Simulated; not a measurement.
# CO on a SnO(101) slab cut from the P4/nmm phase: a probe moved over the surface at fixed height

A grid of calculations on CO on a SnO(101) slab cut from the P4/nmm phase (8 atoms of substrate and one adsorbate in a 1 × 1 cell), to see where the energy is lowest and how it rises around there.

Method: DFT PBE+D3(BJ), scalar-relativistic, plane waves, PAW.

5 further runs of the same task are left out: 5 set aside as unsound or not needed.

## Step 1: Starting point

It takes space group P4/nmm (No. 129, tetragonal). The conventional cell has a = 3.836 Å, b = 3.836 Å, c = 4.761 Å, α = 90.00°, β = 90.00°, γ = 90.00°. Sn (site symmetry 4mm) has 4 O at 2.24 Å as nearest neighbours. O (site symmetry -4m2) has 4 Sn at 2.24 Å as nearest neighbours.

As a file:

```
Sn O
1.0
     3.83637    0.00000    0.00000
     0.00000    3.83637    0.00000
     0.00000    0.00000    4.76051
Sn O
2 2
Direct
  0.00000 0.50000 0.24325
  0.50000 0.00000 0.75675
  0.00000 0.00000 0.00000
  0.50000 0.50000 0.00000
```

It is the result of an earlier relaxation at this level (volume 17.52 Å³/atom; gap on the mesh: none (metal)).

## Step 2: Setting up the map

Atoms count from 1 in the order of the input.

CO (O end down) is moved over the surface cell at a fixed height above a rigid substrate; the origin of the map has the adsorbate above O8; the height is held at 3.40 Å.

The axes are (1) position of O9 along the first surface vector, from above O8: 4 values from 0.00 to 0.75, periodic; (2) position of O9 along the second surface vector, from above O8: 4 values from 0.00 to 0.75, periodic.

Nothing else is relaxed. Points are written as (first, second).

The two vectors of the plane (Å): (3.836, 0.000, 0.000); (0.000, 6.114, 0.000).

Of the runs on the grid, 8 are shown in the steps below; the others differ only in the two coordinates.

## Step 3: The run at (0/4, 0/4) of the map's two axes

A dipole layer in the vacuum cancels the field that periodic copies would set up if the slab's two faces differ.

The input, input.yaml:

```yaml
crystal:
  lattice:
    - [3.8363721002, 0.0, 0.0]
    - [0.0, 6.1139356385, 0.0]
    - [0.0, 0.0, 23.5716647163]
  atoms:
    - { symbol: O, position: [0.0, 0.3937311023, 0.1696952696] }
    - { symbol: Sn, position: [0.5, 0.2462583299, 0.2005207369] }
    - { symbol: Sn, position: [0.0, 0.7380694259, 0.202232421] }
    - { symbol: O, position: [0.5, 0.5905966535, 0.2330578883] }
    - { symbol: O, position: [0.0, 0.7891442537, 0.2961091552] }
    - { symbol: Sn, position: [0.5, 0.6484830666, 0.3298598441] }
    - { symbol: Sn, position: [0.0, 0.1189669685, 0.3265941606] }
    - { symbol: O, position: [0.5, 0.9914786425, 0.3572791662] }
    - { symbol: O, position: [0.5, 0.9914786425, 0.5015201454] }
    - { symbol: C, position: [0.5, 0.9914786425, 0.5503075354] }
basis:
  ecutwfc: 420
kpoints:
  mp_grid: { grid: [7, 5, 1] }
hamiltonian:
  xc: pbe
  pseudopotentials: { kind: paw, paw: { folder: soft_1 } }
  dispersion: d3bj
scf:
  occupations: { method: gaussian, width: 0.1 }
output:
  forces: true
  eigenvalues: true
efield:
  axis: 3
  dipole_correction: true
  ramp_width: 0.04
```

Started as:

```sh
dft run input.yaml --threads 2 --pin off --max-ram 6144MiB --backend cpu --events-out ev --progress --plain --runs-dir out
```

Standard output, cut to the lines that bear on the results:

```text
Warning: RAYON_NUM_THREADS=2 ignored (pool sized by the plan → 2); use --threads N
[...]
Pseudopotentials: kind: paw
Pseudopotential: O, paw, valence charge 6, recommended cutoff 420 eV (normal), <dir>
Pseudopotential: Sn, paw, valence charge 14, recommended cutoff 420 eV (normal), <dir>
Pseudopotential: C, paw, valence charge 4, recommended cutoff 420 eV (normal), <dir>
Functional definition: PBE
[...]
Crystal: 10 atoms, lattice volume = 552.881 Å³
Basis set: ecut = 420 eV, 10819 PW (Γ), exchange–correlation on 54×90×320 points (8 copies of the dense FFT grid, shifted against one another)
Bands: 55, of which v1, the nominal top of the filled ones, is band 45 counted from 1 (44 counted from 0)
Symmetry: 2 space group operations
[...]
E sigma→0 (E₀):  -27183.854215 eV
Fermi energy:    -0.181158 eV
Dipole field:    D = -0.001158 V/Å  (p = -0.003539 e·Å, saw-weighted, corrected)
Work function:   Φ+ = 4.2775 eV   Φ− = 4.2502 eV
Levels:          The Fermi level and band energies are counted from a zero that moves with the ramp; work functions are not
[...]
--- Forces (eV/Å), atoms counted from 1 ---
  atom   1  O      0.00000000    -0.33849979     0.32881327
  atom   2  Sn     0.00000000     1.32965544    -0.12283469
  atom   3  Sn     0.00000000    -0.74594793    -0.57422379
  atom   4  O      0.00000000    -0.24688015     0.37250656
  atom   5  O      0.00000000    -0.00429003     0.00530474
  atom   6  Sn     0.00000000     0.01788373     0.00789609
  atom   7  Sn     0.00000000    -0.00768741     0.01493156
  atom   8  O      0.00000000    -0.00337690    -0.03263885
[...]
--- Band table (eV; the first three rows and the last of 12) ---
[...]
```

Wall time 27 s (2 threads of Arm Neoverse V2, shared host); peak memory 0.82 GiB.

This gives gap on the mesh 0.91 eV; ionisation potential 4.73 eV (top face), 4.70 eV (bottom face); electron affinity 3.81 eV (top face), 3.79 eV (bottom face).

## Step 4: Grid point (2/4, 0/4) of the map's two axes

Edit input.yaml of step 3 so:

```diff
@@ -14,4 +14,4 @@
     - { symbol: O, position: [0.5, 0.9914786425, 0.3572791662] }
-    - { symbol: O, position: [0.5, 0.9914786425, 0.5015201454] }
-    - { symbol: C, position: [0.5, 0.9914786425, 0.5503075354] }
+    - { symbol: O, position: [1.0, 0.9914786425, 0.5015201454] }
+    - { symbol: C, position: [1.0, 0.9914786425, 0.5503075354] }
 basis:
```

Started as:

```sh
dft run input.yaml --threads 2 --pin off --max-ram 6144MiB --backend cpu --events-out ev --progress --plain --runs-dir out
```

Standard output, cut to the lines that bear on the results:

```text
[...]
SCF converged after 13 iterations
Free energy (F): -27183.868443 eV
[...]
E sigma→0 (E₀):  -27183.868443 eV
Fermi energy:    -0.168170 eV
Dipole field:    D = 0.000329 V/Å  (p = 0.001005 e·Å, saw-weighted, corrected)
Work function:   Φ+ = 4.2404 eV   Φ− = 4.2481 eV
Levels:          The Fermi level and band energies are counted from a zero that moves with the ramp; work functions are not
[...]
  atom   2  Sn     0.00000000     1.32982447    -0.12337448
  atom   3  Sn     0.00000000    -0.74602143    -0.57468732
  atom   4  O      0.00000000    -0.24657445     0.37315836
  atom   5  O      0.00000000    -0.00387404     0.00565444
  atom   6  Sn     0.00000000     0.01565719     0.00887874
  atom   7  Sn     0.00000000    -0.00897872     0.02657886
  atom   8  O      0.00000000    -0.00174313    -0.00627419
[...]
--- Band table (eV; the first three rows and the last of 12) ---
[...]
```

Run time: 27 s. Hardware: 2 threads of Arm Neoverse V2, shared host; peak memory 0.81 GiB.

This gives gap on the mesh 0.92 eV; ionisation potential 4.69 eV; electron affinity 3.77 eV.

## Step 5: Point (1/4, 0/4) of the map's two axes

Edit input.yaml of step 4 so:

```diff
@@ -14,4 +14,4 @@
     - { symbol: O, position: [0.5, 0.9914786425, 0.3572791662] }
-    - { symbol: O, position: [1.0, 0.9914786425, 0.5015201454] }
-    - { symbol: C, position: [1.0, 0.9914786425, 0.5503075354] }
+    - { symbol: O, position: [0.75, 0.9914786425, 0.5015201454] }
+    - { symbol: C, position: [0.75, 0.9914786425, 0.5503075354] }
 basis:
```

Started as:

```sh
dft run input.yaml --threads 2 --pin off --max-ram 6144MiB --backend cpu --events-out ev --progress --plain --runs-dir out
```

Standard output, cut to the lines that bear on the results:

```text
[...]
SCF converged after 13 iterations
Free energy (F): -27183.861482 eV
[...]
E sigma→0 (E₀):  -27183.861482 eV
Fermi energy:    -0.175063 eV
Dipole field:    D = -0.000444 V/Å  (p = -0.001356 e·Å, saw-weighted, corrected)
Work function:   Φ+ = 4.2597 eV   Φ− = 4.2493 eV
Levels:          The Fermi level and band energies are counted from a zero that moves with the ramp; work functions are not
[...]
  atom   2  Sn     0.00012000     1.32976412    -0.12303984
  atom   3  Sn     0.00000327    -0.74599983    -0.57439985
  atom   4  O     -0.00011086    -0.24673501     0.37273782
  atom   5  O     -0.00153661    -0.00403433     0.00539911
  atom   6  Sn     0.00060620     0.01670469     0.00846492
  atom   7  Sn     0.00006564    -0.00835929     0.02084807
  atom   8  O     -0.01075128    -0.00253036    -0.01873094
[...]
--- Band table (eV; the first three rows and the last of 18) ---
[...]
```

It took 42 s on 2 threads of Arm Neoverse V2, shared host; peak memory 0.91 GiB.

This gives gap on the mesh 0.92 eV; ionisation potential 4.71 eV; electron affinity 3.80 eV.

## Step 6: The run at (0/4, 3/4) of the map's two axes

Edit input.yaml of step 5 so:

```diff
@@ -14,4 +14,4 @@
     - { symbol: O, position: [0.5, 0.9914786425, 0.3572791662] }
-    - { symbol: O, position: [0.75, 0.9914786425, 0.5015201454] }
-    - { symbol: C, position: [0.75, 0.9914786425, 0.5503075354] }
+    - { symbol: O, position: [0.5, 1.7414786425, 0.5015201454] }
+    - { symbol: C, position: [0.5, 1.7414786425, 0.5503075354] }
 basis:
```

Started as:

```sh
dft run input.yaml --threads 2 --pin off --max-ram 6144MiB --backend cpu --events-out ev --progress --plain --runs-dir out
```

Standard output:

```text
Warning: RAYON_NUM_THREADS=2 ignored (pool sized by the plan → 2); use --threads N
Engine: dft, aarch64-unknown-linux-gnu
[... 5 set-up lines as earlier in the session ...]
  parameter kappa = 0.804
  parameter beta = 0.06672455060314922
  exchange = pbe_x(kappa = kappa, mu = beta*pi^2/3)
  correlation = pbe_c(beta = beta)
Crystal: 10 atoms, lattice volume = 552.881 Å³
Basis set: ecut = 420 eV, 10819 PW (Γ), exchange–correlation on 54×90×320 points (8 copies of the dense FFT grid, shifted against one another)
Bands: 55, of which v1, the nominal top of the filled ones, is band 45 counted from 1 (44 counted from 0)
[... 1 set-up line as earlier in the session ...]
Space group: Pm (ITA 6), of the structure as read, at distance tolerance 8.2e-5 Å
k-points: 12 of 35 (time reversal used)
Non-local potential: O, projectors of the file, l = 0: 2, l = 1: 2, l = 2: 1
Non-local potential: Sn, projectors of the file, l = 0: 2, l = 1: 2, l = 2: 2, l = 3: 1
Non-local potential: C, projectors of the file, l = 0: 2, l = 1: 2, l = 2: 1
PAW form: soft (Blöchl's): semilocal exchange-correlation on the pseudo side does not see the compensation charge
PAW one-centre angular grid: O, 110 points (default); XC on 64 Gauss nodes
PAW one-centre angular grid: Sn, 590 points (default); XC on 64 Gauss nodes
PAW one-centre angular grid: C, 110 points (default); XC on 64 Gauss nodes
Initial wavefunctions: pseudopotential atomic-orbital guess
Functional: x = pbe(κ = 0.804, μ = 0.2195149727645171), c = pbe(β = 0.06672455060314922)
SCF iter   1: F=—  HF=-27193.144940 eV  |F-HF|=—  |Δ(HF+E_count)|=         —  Δρ=7.61e-2  dr2=3.68e1  ethr=3.10e-3  p=-0.000 e·Å  D=-2.04e-7 V/Å  ΔV_dip=0.00 eV  dr2_dipole=1.97e-2  V_vac-E_F(+/−)=5.85/5.85 eV  ⟨swp⟩=7.2  Hψ=2955  notcnv=0
efield: sawtooth ramp at fractional position 0.8400 (placed from the atoms, in the widest stretch of the axis that holds none; the zero of the levels goes with the place), width 0.0400; the density the first Hamiltonian is built on has a dipole p = -0.000 e·Å; the dipole correction subtracts the counter field D = -2.04e-7 V/Å, which shifts the + side's vacuum level by +0.00 eV against the − side's; the planar-averaged density in the ramp window peaks in size at 2.5e-7 e/Å³
preconditioner: auto → Resta (q_TF=auto, 2.016 Å⁻¹)  ε∞=1.8  [insulator: Δε(μ)=1.976 eV  Ē_g=17.042 eV  σ=0.100 eV  W_gap=1.00  n_scr=78 (ndim 8)  ℏωp=14.8 eV  f_vac=0.608  D(μ)=0.00/eV (n_scr^D=0)  ε∞_Penn≈1.8  vacuum switching on, ρ_ref=2.1e-2 e/Å³]
SCF iter   2: F=—  HF=-27187.324861 eV  |F-HF|=—  |Δ(HF+E_count)|=    5.82e0  Δρ=6.41e-2  dr2=1.83e1  ethr=3.10e-3  p=0.121 e·Å  D=3.97e-2 V/Å  ΔV_dip=-0.93 eV  dr2_dipole=1.25e-1  V_vac-E_F(+/−)=3.30/4.23 eV  ⟨swp⟩=4.0  Hψ=1649  notcnv=0  defer=67
SCF iter   3: F=—  HF=-27184.133394 eV  |F-HF|=—  |Δ(HF+E_count)|=    3.19e0  Δρ=1.44e-2  dr2=1.28e0  ethr=3.10e-3  p=-0.037 e·Å  D=-1.20e-2 V/Å  ΔV_dip=0.28 eV  dr2_dipole=3.18e-2  V_vac-E_F(+/−)=4.78/4.50 eV  ⟨swp⟩=3.8  Hψ=1525  notcnv=0  defer=44
SCF iter   4: F=—  HF=-27184.130769 eV  |F-HF|=—  |Δ(HF+E_count)|=   2.62e-3  Δρ=1.44e-2  dr2=2.00e0  ethr=1.43e-3  p=0.140 e·Å  D=4.58e-2 V/Å  ΔV_dip=-1.08 eV  dr2_dipole=2.68e-1  V_vac-E_F(+/−)=3.81/4.89 eV  ⟨swp⟩=3.2  Hψ=1137  notcnv=0  defer=57
SCF iter   5: F=—  HF=-27183.886223 eV  |F-HF|=—  |Δ(HF+E_count)|=   2.45e-1  Δρ=4.74e-3  dr2=1.26e-1  ethr=1.43e-3  p=-0.014 e·Å  D=-4.73e-3 V/Å  ΔV_dip=0.11 eV  dr2_dipole=2.76e-3  V_vac-E_F(+/−)=4.30/4.19 eV  ⟨swp⟩=3.1  Hψ=987  notcnv=0  defer=54
SCF iter   6: F=—  HF=-27183.865590 eV  |F-HF|=—  |Δ(HF+E_count)|=   2.06e-2  Δρ=1.42e-3  dr2=1.10e-2  ethr=1.40e-4  p=0.007 e·Å  D=2.38e-3 V/Å  ΔV_dip=-0.06 eV  dr2_dipole=3.43e-4  V_vac-E_F(+/−)=4.23/4.28 eV  ⟨swp⟩=2.1  Hψ=971  notcnv=0  defer=54
SCF iter   7: F=—  HF=-27183.864652 eV  |F-HF|=—  |Δ(HF+E_count)|=   9.38e-4  Δρ=6.73e-4  dr2=2.19e-3  ethr=1.23e-5  p=0.002 e·Å  D=6.64e-4 V/Å  ΔV_dip=-0.02 eV  dr2_dipole=1.29e-5  V_vac-E_F(+/−)=4.26/4.27 eV  ⟨swp⟩=2.0  Hψ=878  notcnv=0  defer=54
SCF iter   8: F=—  HF=-27183.865097 eV  |F-HF|=—  |Δ(HF+E_count)|=   4.45e-4  Δρ=2.56e-4  dr2=3.31e-4  ethr=2.43e-6  p=0.003 e·Å  D=9.71e-4 V/Å  ΔV_dip=-0.02 eV  dr2_dipole=2.16e-7  V_vac-E_F(+/−)=4.23/4.25 eV  ⟨swp⟩=2.0  Hψ=884  notcnv=0  defer=54
SCF iter   9: F=—  HF=-27183.865131 eV  |F-HF|=—  |Δ(HF+E_count)|=   3.35e-5  Δρ=1.23e-4  dr2=1.05e-4  ethr=3.68e-7  p=0.003 e·Å  D=1.04e-3 V/Å  ΔV_dip=-0.02 eV  dr2_dipole=4.70e-7  V_vac-E_F(+/−)=4.23/4.25 eV  ⟨swp⟩=2.0  Hψ=818  notcnv=0  defer=54
SCF iter  10: F=—  HF=-27183.865124 eV  |F-HF|=—  |Δ(HF+E_count)|=   7.10e-6  Δρ=2.41e-5  dr2=3.50e-6  ethr=1.16e-7  p=0.003 e·Å  D=9.42e-4 V/Å  ΔV_dip=-0.02 eV  dr2_dipole=1.39e-8  V_vac-E_F(+/−)=4.23/4.25 eV  ⟨swp⟩=2.0  Hψ=831  notcnv=0  defer=54
SCF iter  11: F=—  HF=-27183.864998 eV  |F-HF|=—  |Δ(HF+E_count)|=   1.26e-4  Δρ=8.43e-6  dr2=2.96e-7  ethr=3.89e-9  p=0.003 e·Å  D=9.06e-4 V/Å  ΔV_dip=-0.02 eV  dr2_dipole=7.08e-9  V_vac-E_F(+/−)=4.23/4.25 eV  ⟨swp⟩=2.1  Hψ=1144  notcnv=0  defer=54
SCF iter  12: F=—  HF=-27183.864998 eV  |F-HF|=—  |Δ(HF+E_count)|=   2.38e-7  Δρ=5.30e-6  dr2=1.60e-7  ethr=1.11e-10  p=0.003 e·Å  D=9.37e-4 V/Å  ΔV_dip=-0.02 eV  dr2_dipole=8.54e-9  V_vac-E_F(+/−)=4.23/4.25 eV  ⟨swp⟩=16.8  Hψ=3820  notcnv=0
SCF iter  13: F=-27183.864998 eV  HF=-27183.864998 eV  |F-HF|=5.08e-8  |Δ(HF+E_count)|=   2.70e-8  Δρ=2.24e-6  dr2=5.55e-8  ethr=1.11e-10  p=0.003 e·Å  D=9.15e-4 V/Å  ΔV_dip=-0.02 eV  dr2_dipole=7.98e-9  V_vac-E_F(+/−)=4.23/4.25 eV  ⟨swp⟩=5.1  Hψ=2240  notcnv=0
SCF 1 converged in 13 iterations: F = -27183.864998 eV  dr2 = 5.55e-8
SCF converged after 13 iterations
Free energy (F): -27183.864998 eV
Harris-Foulkes:  -27183.864998 eV  (|F-HF|=5.08e-8)
Internal energy: -27183.864998 eV  (E = F + TS)
E sigma→0 (E₀):  -27183.864998 eV
Fermi energy:    -0.165994 eV
Dipole field:    D = 0.000987 V/Å  (p = 0.003016 e·Å, saw-weighted, corrected)
Work function:   Φ+ = 4.2293 eV   Φ− = 4.2525 eV
Levels:          The Fermi level and band energies are counted from a zero that moves with the ramp; work functions are not
--- Per-component energies (eV) ---
  E_band       = -1285.274158
  E_kinetic    = 1579.963537
  E_local      = -62263.017339  (includes V_loc(G=0)·N_el)
  E_nonlocal   = 868.413394
  E_hartree    = 30432.984223
  E_xc         = -900.315189
  E_vxc        = -823.892810  (∫ρ·V_xc dr)
  E_paw        = -18387.663477  (= ΣΔE_a)
  E_vpaw       = -1512.856346  (= ΣTr[D̂ρ^β])
  E_aug_tail   = 0.004903  (compensation charges beyond the density's cutoff)
  E_efield     = 0.000001  (sawtooth field / dipole correction)
  E_vefield    = 0.140149  (∫n·V_field dr)
  E_ewald      = 21487.043870
  E_disp       = -1.278923  (pairwise vdW)
  E_smearing   = -0.000000  (= −TS)
  E_closure    = -0.000000  (closes the sum)
  Σ components = -27183.864998   (vs F -27183.864998, Δ=0.00e0)
--- Forces (eV/Å), atoms counted from 1 ---
  atom   1  O      0.00000000    -0.34024837     0.32859393
  atom   2  Sn     0.00000000     1.33281189    -0.12148243
  atom   3  Sn     0.00000000    -0.74656150    -0.57377331
  atom   4  O      0.00000000    -0.24696549     0.36238729
  atom   5  O      0.00000000     0.00739219     0.00384536
  atom   6  Sn     0.00000000    -0.00350393     0.01923829
  atom   7  Sn     0.00000000    -0.00629288     0.00188632
  atom   8  O      0.00000000     0.00795446     0.00521792
  atom   9  O      0.00000000    -0.01057169     1.52583591
  atom  10  C      0.00000000     0.00599472    -1.55179951
  max |Σ_I F_I| component: 5.02e-5 eV/Å
--- Band table (eV; the first three rows and the last of 12) ---
  k-point 0: bands = ["-25.3202", "-22.2962", "-22.1610", "-22.1355", "-22.0825", "-22.0274", "-21.9785", "-21.9749", "-21.9319", "-21.9246", "-21.8892", "-21.8359", "-21.7433", "-21.7106", "-21.6658", "-21.6554", "-21.6208", "-21.5947", "-21.5640", "-21.5267", "-21.5059", "-19.8957", "-18.8840", "-17.9269", "-17.5484", "-10.4412", "-8.0828", "-7.9621", "-7.8646", "-7.7924", "-6.6971", "-6.3750", "-6.0239", "-5.8021", "-5.4799", "-5.3466", "-5.0612", "-4.2608", "-4.0807", "-3.3727", "-3.2221", "-2.8445", "-2.8316", "-1.3431", "-0.6147", "0.3444", "1.4599", "1.5217", "2.0348", "2.3393", "2.9883", "3.2332", "3.5048", "3.7593", "4.0136"]
  k-point 1: bands = ["-25.3202", "-22.2943", "-22.1612", "-22.1312", "-22.0790", "-22.0273", "-21.9785", "-21.9744", "-21.9315", "-21.9218", "-21.8870", "-21.8418", "-21.7447", "-21.7106", "-21.6668", "-21.6585", "-21.6210", "-21.5953", "-21.5641", "-21.5290", "-21.5060", "-19.8892", "-18.8906", "-17.9302", "-17.5492", "-10.4411", "-8.5088", "-7.9639", "-7.7924", "-7.6138", "-6.9919", "-6.0027", "-5.9028", "-5.5186", "-5.4717", "-5.2078", "-5.0661", "-4.2329", "-4.0827", "-3.3833", "-3.2263", "-2.9018", "-2.7586", "-1.6498", "-0.9379", "0.2950", "1.4048", "1.5692", "2.0352", "2.3575", "2.9971", "3.1588", "3.5750", "3.7014", "3.8693"]
  k-point 2: bands = ["-25.3202", "-22.2911", "-22.1612", "-22.1248", "-22.0727", "-22.0271", "-21.9785", "-21.9734", "-21.9309", "-21.9171", "-21.8835", "-21.8518", "-21.7470", "-21.7107", "-21.6685", "-21.6637", "-21.6214", "-21.5963", "-21.5642", "-21.5329", "-21.5064", "-19.8784", "-18.9015", "-17.9356", "-17.5505", "-10.4410", "-8.8109", "-7.9673", "-7.7943", "-7.7922", "-6.8335", "-5.9663", "-5.8512", "-5.4711", "-5.0766", "-4.9575", "-4.5316", "-4.1998", "-4.0838", "-3.4017", "-3.2400", "-2.9558", "-2.5807", "-2.3841", "-1.6315", "0.3015", "1.3301", "1.8080", "2.0359", "2.3285", "2.8661", "3.0498", "3.3297", "3.5766", "3.9726"]
  k-point 11: bands = ["-25.3061", "-22.2753", "-22.1774", "-22.1060", "-22.0783", "-22.0535", "-22.0273", "-21.9810", "-21.9578", "-21.9355", "-21.8958", "-21.8049", "-21.7634", "-21.7060", "-21.6934", "-21.6203", "-21.6004", "-21.5932", "-21.5643", "-21.5528", "-21.4872", "-19.0346", "-18.5634", "-18.1813", "-17.7967", "-10.3960", "-8.7611", "-8.4936", "-8.1010", "-8.0916", "-7.9224", "-7.4548", "-5.8080", "-5.2879", "-5.2194", "-4.8193", "-4.5528", "-4.0792", "-3.7098", "-2.9457", "-2.6247", "-2.5181", "-2.3368", "-1.9819", "-1.7606", "0.3314", "0.6106", "1.1220", "1.6023", "2.0755", "2.6397", "2.8544", "3.2748", "4.3077", "4.5200"]
```

Wall time 26 s (2 threads of Arm Neoverse V2, shared host); peak memory 0.81 GiB.

From the log: gap on the mesh 0.91 eV; ionisation potential 4.68 eV (top face), 4.70 eV (bottom face); electron affinity 3.77 eV (top face), 3.79 eV (bottom face).

(Continued in part 2 of 3.)
